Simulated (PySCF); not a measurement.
# C3HF3O (triplet): a look at the electrons

For C3HF3O (triplet), the scripts below see where an electron leaves and enters, analyse its density (charges, bond critical points, surface potential) and measure its response to a uniform field.

Method: levels as typed in each script, gas phase, geometry from GFN2-xTB; program: PySCF 2.14.0.

### 1 Starting geometry

SMILES `O=C[C]C(F)(F)F`, 8 atoms, charge 0, spin multiplicity 3.

Bond lengths: O1–C2 1.206 Å, C2–C3 1.390 Å, C2–H8 1.132 Å, C3–C4 1.475 Å, C4–F5 1.338 Å, C4–F6 1.340 Å, C4–F7 1.357 Å. Angles: O1–C2–C3 132.8°, O1–C2–H8 117.8°, C3–C2–H8 109.4°, C2–C3–C4 129.1°, C3–C4–F5 111.7°, C3–C4–F6 111.6°, C3–C4–F7 113.7°, F5–C4–F6 107.2°, F5–C4–F7 106.1°, F6–C4–F7 106.1°.

Coordinates:

```csv
atom,x (Å),y (Å),z (Å)
O1,-2.93906,0.18132,0.00070
C2,-1.78088,-0.15383,-0.00033
C3,-0.59017,0.56310,0.00731
C4,0.79712,0.06140,0.00142
F5,1.47423,0.46908,1.08078
F6,1.47138,0.48907,-1.07481
F7,0.88862,-1.29285,-0.01116
H8,-1.55203,-1.26228,-0.00931
```

### 2 Removing and adding an electron (PBE0/6-311+g**)

input.py reads:

```python
import numpy as np
from pyscf import gto, scf, dft
from pyscf.scf import atom_ks, atom_hf
from scipy.linalg import block_diag

def solve(mol, dm0=None, hcore=None):
    mf = (dft.UKS if mol.spin else dft.RKS)(mol, xc='pbe0')
    mf.grids.level = 3
    mf = mf.density_fit(auxbasis='def2-universal-jkfit')
    mf.conv_tol, mf.max_cycle = 1e-8, 80
    if hcore is not None:
        mf.get_hcore = lambda *args: hcore
    mf.kernel(dm0)
    if not mf.converged:
        mf = mf.newton().run(mf.mo_coeff, mf.mo_occ, max_cycle=30)
    assert mf.converged, 'SCF not converged'
    return mf

mol = gto.M(atom='''
O     -2.93906     0.18132     0.00070
C     -1.78088    -0.15383    -0.00033
C     -0.59017     0.56310     0.00731
C      0.79712     0.06140     0.00142
F      1.47423     0.46908     1.08078
F      1.47138     0.48907    -1.07481
F      0.88862    -1.29285    -0.01116
H     -1.55203    -1.26228    -0.00931
''', basis='6-311+g**', charge=0, spin=2, verbose=4)
mf = solve(mol)
out = dict(e0=mf.e_tot, dm0=mf.make_rdm1(), c=mf.mo_coeff, occ=mf.mo_occ, eps=mf.mo_energy)
for name, dq, spin in [('cation', 1, 1), ('anion', -1, 1)]:
    ion = mol.copy().set(charge=mol.charge + dq, spin=spin).build()
    mi = solve(ion)
    if spin and dq > 0 and mol.nao < 130:
        c, _, stable, _ = mi.stability(return_status=True)
        if not stable:
            mi = solve(ion, mi.make_rdm1(c, mi.mo_occ))
    print(name, 'vertical energy change / eV', (mi.e_tot - mf.e_tot) * 27.211386)
    out.update({'e_' + name: mi.e_tot, 'dm_' + name: mi.make_rdm1(), 's2_' + name: mi.spin_square()[0], 'eps_' + name: mi.mo_energy, 'occ_' + name: mi.mo_occ})
# spherically averaged free atoms, for the promolecule
atm = atom_ks.get_atm_nrks(mol, xc='pbe0')
pro = block_diag(*[(atm[a[0]][2] * atm[a[0]][3]) @ atm[a[0]][2].T for a in mol._atom])
np.savez('result.npz', pro=pro, **out)
```

The run is started by

```console
$ OMP_NUM_THREADS=1 python input.py
```

Standard output:

```text
[ENV] PYSCF_TMPDIR <dir>
[ENV] PYSCF_MAX_MEMORY 1375
[INPUT] verbose = 4
[INPUT] num. atoms = 8
[INPUT] num. electrons = 54
[INPUT] charge = 0
[INPUT] spin (= nelec alpha-beta = 2S) = 2
[INPUT] symmetry False subgroup None
[INPUT] Mole.unit = angstrom
[INPUT] Symbol           X                Y                Z      unit          X                Y                Z       unit  Magmom
[INPUT]  1 O     -2.939060000000   0.181320000000   0.000700000000 AA   -5.554018463664   0.342645140906   0.001322808287 Bohr   0.0
[INPUT]  2 C     -1.780880000000  -0.153830000000  -0.000330000000 AA   -3.365375460715  -0.290696569742  -0.000623609621 Bohr   0.0
[INPUT]  3 C     -0.590170000000   0.563100000000   0.007310000000 AA   -1.115259666935   1.064104780743   0.013813897971 Bohr   0.0
[INPUT]  4 C      0.797120000000   0.061400000000   0.001420000000 AA    1.506338488413   0.116029184048   0.002683411097 Bohr   0.0
[INPUT]  5 F      1.474230000000   0.469080000000   1.080780000000 AA    2.785890944618   0.886432730511   2.042378200907 Bohr   0.0
[INPUT]  6 F      1.471380000000   0.489070000000  -1.074810000000 AA    2.780505225163   0.924208355741  -2.031096535944 Bohr   0.0
[INPUT]  7 F      0.888620000000  -1.292850000000  -0.011160000000 AA    1.679248428811  -2.443132420144  -0.021089343550 Bohr   0.0
[INPUT]  8 H     -1.552030000000  -1.262280000000  -0.009310000000 AA   -2.932911637109  -2.385363492516  -0.017593350220 Bohr   0.0

nuclear repulsion = 296.972116115368
number of shells = 74
number of NR pGTOs = 253
number of NR cGTOs = 160
basis = 6-311+g**
ecp = {}

******** <class 'pyscf.df.df_jk.DFUKS'> ********
method = DFUKS
initial guess = minao
damping factor = 0
level_shift factor = 0
DIIS = <class 'pyscf.scf.diis.CDIIS'>
diis_start_cycle = 1
diis_space = 8
diis_damp = 0
SCF conv_tol = 1e-08
SCF conv_tol_grad = None
SCF max_cycles = 80
direct_scf = False
number electrons alpha = 28  beta = 26
XC library pyscf.dft.libxc version 7.0.0
    S. Lehtola, C. Steigemann, M. J.T. Oliveira, and M. A.L. Marques.,  SoftwareX 7, 1–5 (2018)
XC functionals = pbe0
    C. Adamo and V. Barone.,  J. Chem. Phys. 110, 6158 (1999)
    M. Ernzerhof and G. E. Scuseria.,  J. Chem. Phys. 110, 5029 (1999)
radial grids:
    Treutler-Ahlrichs [JCP 102, 346 (1995); DOI:10.1063/1.469408] (M4) radial grids

becke partition: Becke, JCP 88, 2547 (1988); DOI:10.1063/1.454033
pruning grids: <function nwchem_prune at 0xff6198b97600>
grids dens level: 3
symmetrized grids: False
atomic radii adjust function: <function treutler_atomic_radii_adjust at 0xff6198bcc540>
small_rho_cutoff = 0
Set gradient conv threshold to 0.0001
tot grids = 109032
******** <class 'pyscf.df.df.DF'> ********
auxbasis = def2-universal-jkfit
init E= -490.291399697213
[... the frontier-level lines of each cycle are left out ...]


cycle= 1 E= -488.895733107964  delta_E=  1.4  |g|= 0.851  |ddm|=    2


cycle= 2 E= -487.007668072771  delta_E= 1.89  |g|= 2.15  |ddm|= 3.47
cycle= 3 E= -489.089494481383  delta_E= -2.08  |g|= 0.442  |ddm|= 3.24
cycle= 4 E= -489.17488299012  delta_E= -0.0854  |g|= 0.0838  |ddm|= 0.448
cycle= 5 E= -489.178028688565  delta_E= -0.00315  |g|= 0.0413  |ddm|= 0.15
cycle= 6 E= -489.179089735529  delta_E= -0.00106  |g|= 0.0216  |ddm|= 0.0534
cycle= 7 E= -489.179510988461  delta_E= -0.000421  |g|= 0.00577  |ddm|= 0.0424
cycle= 8 E= -489.179605850208  delta_E= -9.49e-05  |g|= 0.00342  |ddm|= 0.0243
cycle= 9 E= -489.1796168164  delta_E= -1.1e-05  |g|= 0.00148  |ddm|= 0.00559
cycle= 10 E= -489.179619719405  delta_E= -2.9e-06  |g|= 0.000935  |ddm|= 0.00347
cycle= 11 E= -489.179620419903  delta_E= -7e-07  |g|= 0.000334  |ddm|= 0.00152
cycle= 12 E= -489.179620556454  delta_E= -1.37e-07  |g|= 0.000184  |ddm|= 0.000909
cycle= 13 E= -489.179620593219  delta_E= -3.68e-08  |g|= 7.89e-05  |ddm|= 0.000414
cycle= 14 E= -489.179620598954  delta_E= -5.74e-09  |g|= 3.81e-05  |ddm|= 0.000151
Extra cycle  E= -489.179620599752  delta_E= -7.97e-10  |g|= 4.53e-05  |ddm|= 9.24e-05
converged SCF energy = -489.179620599752  <S^2> = 2.0269608  2S+1 = 3.0179203

******** <class 'pyscf.df.df_jk.DFUKS'> ********
method = DFUKS
initial guess = minao
damping factor = 0
level_shift factor = 0
DIIS = <class 'pyscf.scf.diis.CDIIS'>
diis_start_cycle = 1
diis_space = 8
diis_damp = 0
SCF conv_tol = 1e-08
SCF conv_tol_grad = None
SCF max_cycles = 80
direct_scf = False
number electrons alpha = 27  beta = 26
XC library pyscf.dft.libxc version 7.0.0
    S. Lehtola, C. Steigemann, M. J.T. Oliveira, and M. A.L. Marques.,  SoftwareX 7, 1–5 (2018)
XC functionals = pbe0
    C. Adamo and V. Barone.,  J. Chem. Phys. 110, 6158 (1999)
    M. Ernzerhof and G. E. Scuseria.,  J. Chem. Phys. 110, 5029 (1999)
radial grids:
    Treutler-Ahlrichs [JCP 102, 346 (1995); DOI:10.1063/1.469408] (M4) radial grids

becke partition: Becke, JCP 88, 2547 (1988); DOI:10.1063/1.454033
pruning grids: <function nwchem_prune at 0xff6198b97600>
grids dens level: 3
...
cycle= 15 E= -489.277075882795  delta_E= -3.83e-09  |g|= 1.79e-05  |ddm|= 0.000287
Extra cycle  E= -489.277075884284  delta_E= -1.49e-09  |g|= 2.3e-05  |ddm|= 0.000155
converged SCF energy = -489.277075884284  <S^2> = 0.75956125  2S+1 = 2.0095385
anion vertical energy change / eV -2.6518933651486805
Spherically averaged atomic KS for {'H', 'C', 'O', 'F'}

******** <class 'pyscf.scf.atom_ks.AtomSphAverageRKS'> ********
method = AtomSphAverageRKS
initial guess = vsap
damping factor = 0
level_shift factor = 0
diis_start_cycle = 1
diis_space = 12
SCF conv_tol = 1e-09
SCF conv_tol_grad = None
SCF max_cycles = 50
direct_scf = True
direct_scf_tol = 1e-13
XC library pyscf.dft.libxc version 7.0.0
    S. Lehtola, C. Steigemann, M. J.T. Oliveira, and M. A.L. Marques.,  SoftwareX 7, 1–5 (2018)
XC functionals = pbe0
    C. Adamo and V. Barone.,  J. Chem. Phys. 110, 6158 (1999)
    M. Ernzerhof and G. E. Scuseria.,  J. Chem. Phys. 110, 5029 (1999)
radial grids:
    Treutler-Ahlrichs [JCP 102, 346 (1995); DOI:10.1063/1.469408] (M4) radial grids

becke partition: Becke, JCP 88, 2547 (1988); DOI:10.1063/1.454033
pruning grids: <function nwchem_prune at 0xff6198b97600>
grids dens level: 3
symmetrized grids: False
atomic radii adjust function: <function treutler_atomic_radii_adjust at 0xff6198bcc540>
User specified grid scheme (100, 434)
small_rho_cutoff = 0
Set gradient conv threshold to 3.16228e-05
tot grids = 24752
init E= 222.143756052471
cycle= 1 E= 222.140062310353  delta_E= -0.00369  |g|=    0  |ddm|= 0.108
cycle= 2 E= 222.139997767428  delta_E= -6.45e-05  |g|=    0  |ddm|= 0.0487
cycle= 3 E= 222.139463784499  delta_E= -0.000534  |g|=    0  |ddm|= 0.0254
cycle= 4 E= 222.139463710853  delta_E= -7.36e-08  |g|=    0  |ddm|= 0.00151
cycle= 5 E= 222.139463190158  delta_E= -5.21e-07  |g|=    0  |ddm|= 0.000799
cycle= 6 E= 222.13946319006  delta_E= -9.78e-11  |g|=    0  |ddm|= 5.31e-05
Extra cycle  E= 222.139463189986  delta_E= -7.42e-11  |g|=    0  |ddm|= 5.32e-05
Atomic HF for atom  O  converged. SCF energy = 222.139463189986

******** <class 'pyscf.scf.atom_ks.AtomSphAverageRKS'> ********
method = AtomSphAverageRKS
initial guess = vsap
damping factor = 0
level_shift factor = 0
diis_start_cycle = 1
diis_space = 12
SCF conv_tol = 1e-09
SCF conv_tol_grad = None
SCF max_cycles = 50
direct_scf = True
direct_scf_tol = 1e-13
XC library pyscf.dft.libxc version 7.0.0
    S. Lehtola, C. Steigemann, M. J.T. Oliveira, and M. A.L. Marques.,  SoftwareX 7, 1–5 (2018)
XC functionals = pbe0
    C. Adamo and V. Barone.,  J. Chem. Phys. 110, 6158 (1999)
    M. Ernzerhof and G. E. Scuseria.,  J. Chem. Phys. 110, 5029 (1999)
radial grids:
    Treutler-Ahlrichs [JCP 102, 346 (1995); DOI:10.1063/1.469408] (M4) radial grids

becke partition: Becke, JCP 88, 2547 (1988); DOI:10.1063/1.454033
pruning grids: <function nwchem_prune at 0xff6198b97600>
grids dens level: 3
symmetrized grids: False
atomic radii adjust function: <function treutler_atomic_radii_adjust at 0xff6198bcc540>
User specified grid scheme (100, 434)
small_rho_cutoff = 0
Set gradient conv threshold to 3.16228e-05
tot grids = 24752
init E= 259.36898474434
cycle= 1 E= 259.323126980916  delta_E= -0.0459  |g|=    0  |ddm|= 0.635
cycle= 2 E= 259.310269060027  delta_E= -0.0129  |g|=    0  |ddm|= 0.449
cycle= 3 E= 259.294976819328  delta_E= -0.0153  |g|=    0  |ddm|= 0.217
cycle= 4 E= 259.294683939608  delta_E= -0.000293  |g|=    0  |ddm|= 0.0627
cycle= 5 E= 259.294406936556  delta_E= -0.000277  |g|=    0  |ddm|= 0.0308
cycle= 6 E= 259.29440031228  delta_E= -6.62e-06  |g|=    0  |ddm|= 0.00926
cycle= 7 E= 259.294394199239  delta_E= -6.11e-06  |g|=    0  |ddm|= 0.0046
cycle= 8 E= 259.294394050446  delta_E= -1.49e-07  |g|=    0  |ddm|= 0.00138
cycle= 9 E= 259.294393913647  delta_E= -1.37e-07  |g|=    0  |ddm|= 0.00069
cycle= 10 E= 259.294393910307  delta_E= -3.34e-09  |g|=    0  |ddm|= 0.000207
cycle= 11 E= 259.29439390715  delta_E= -3.16e-09  |g|=    0  |ddm|= 7.35e-05
cycle= 12 E= 259.294393907099  delta_E= -5.16e-11  |g|=    0  |ddm|= 7.37e-06
Extra cycle  E= 259.294393907095  delta_E= -3.98e-12  |g|=    0  |ddm|= 7.13e-06
Atomic HF for atom  C  converged. SCF energy = 259.294393907095

******** <class 'pyscf.scf.atom_ks.AtomSphAverageRKS'> ********
method = AtomSphAverageRKS
initial guess = vsap
damping factor = 0
level_shift factor = 0
diis_start_cycle = 1
diis_space = 12
SCF conv_tol = 1e-09
SCF conv_tol_grad = None
SCF max_cycles = 50
direct_scf = True
direct_scf_tol = 1e-13
XC library pyscf.dft.libxc version 7.0.0
    S. Lehtola, C. Steigemann, M. J.T. Oliveira, and M. A.L. Marques.,  SoftwareX 7, 1–5 (2018)
XC functionals = pbe0
    C. Adamo and V. Barone.,  J. Chem. Phys. 110, 6158 (1999)
    M. Ernzerhof and G. E. Scuseria.,  J. Chem. Phys. 110, 5029 (1999)
radial grids:
    Treutler-Ahlrichs [JCP 102, 346 (1995); DOI:10.1063/1.469408] (M4) radial grids

becke partition: Becke, JCP 88, 2547 (1988); DOI:10.1063/1.454033
pruning grids: <function nwchem_prune at 0xff6198b97600>
grids dens level: 3
symmetrized grids: False
atomic radii adjust function: <function treutler_atomic_radii_adjust at 0xff6198bcc540>
User specified grid scheme (100, 434)
small_rho_cutoff = 0
Set gradient conv threshold to 3.16228e-05
tot grids = 25232
init E= 197.415367298528
cycle= 1 E= 197.411139784467  delta_E= -0.00423  |g|=    0  |ddm|= 0.127
cycle= 2 E= 197.411258020765  delta_E= 0.000118  |g|=    0  |ddm|= 0.0799
cycle= 3 E= 197.409399703748  delta_E= -0.00186  |g|=    0  |ddm|= 0.0404
cycle= 4 E= 197.409399715494  delta_E= 1.17e-08  |g|=    0  |ddm|= 0.00113
cycle= 5 E= 197.409399373675  delta_E= -3.42e-07  |g|=    0  |ddm|= 0.000552
cycle= 6 E= 197.40939937367  delta_E= -4.58e-12  |g|=    0  |ddm|= 6.27e-06
Extra cycle  E= 197.409399373671  delta_E= 5.97e-13  |g|=    0  |ddm|= 7.06e-06
Atomic HF for atom  F  converged. SCF energy = 197.409399373671

******** <class 'pyscf.scf.atom_ks.AtomSphAverageRKS'> ********
method = AtomSphAverageRKS
initial guess = vsap
damping factor = 0
level_shift factor = 0
diis_start_cycle = 1
diis_space = 12
SCF conv_tol = 1e-09
SCF conv_tol_grad = None
SCF max_cycles = 50
direct_scf = True
direct_scf_tol = 1e-13
XC library pyscf.dft.libxc version 7.0.0
    S. Lehtola, C. Steigemann, M. J.T. Oliveira, and M. A.L. Marques.,  SoftwareX 7, 1–5 (2018)
XC functionals = pbe0
    C. Adamo and V. Barone.,  J. Chem. Phys. 110, 6158 (1999)
    M. Ernzerhof and G. E. Scuseria.,  J. Chem. Phys. 110, 5029 (1999)
radial grids:
    Treutler-Ahlrichs [JCP 102, 346 (1995); DOI:10.1063/1.469408] (M4) radial grids

becke partition: Becke, JCP 88, 2547 (1988); DOI:10.1063/1.454033
pruning grids: <function nwchem_prune at 0xff6198b97600>
grids dens level: 3
symmetrized grids: False
atomic radii adjust function: <function treutler_atomic_radii_adjust at 0xff6198bcc540>
User specified grid scheme (100, 434)
small_rho_cutoff = 0
Set gradient conv threshold to 3.16228e-05
tot grids = 26240
init E= 296.54742531833
cycle= 1 E= 296.536710206535  delta_E= -0.0107  |g|=    0  |ddm|= 0.281
cycle= 2 E= 296.536651488314  delta_E= -5.87e-05  |g|=    0  |ddm|= 0.0158
cycle= 3 E= 296.53665103815  delta_E= -4.5e-07  |g|=    0  |ddm|= 0.00176
cycle= 4 E= 296.536651034794  delta_E= -3.36e-09  |g|=    0  |ddm|= 0.000126
cycle= 5 E= 296.536651034774  delta_E= -2.01e-11  |g|=    0  |ddm|= 6.42e-06
Extra cycle  E= 296.536651034769  delta_E= -5.23e-12  |g|=    0  |ddm|= 5.9e-06
Atomic HF for atom  H  converged. SCF energy = 296.536651034769
```

It took 3 min on 1 thread of Arm Neoverse V2, shared host; peak memory 0.74 GiB.

The free atoms at the end serve only for the promolecule density; their printed energies are not used.

(Continued in part 2 of 3.)
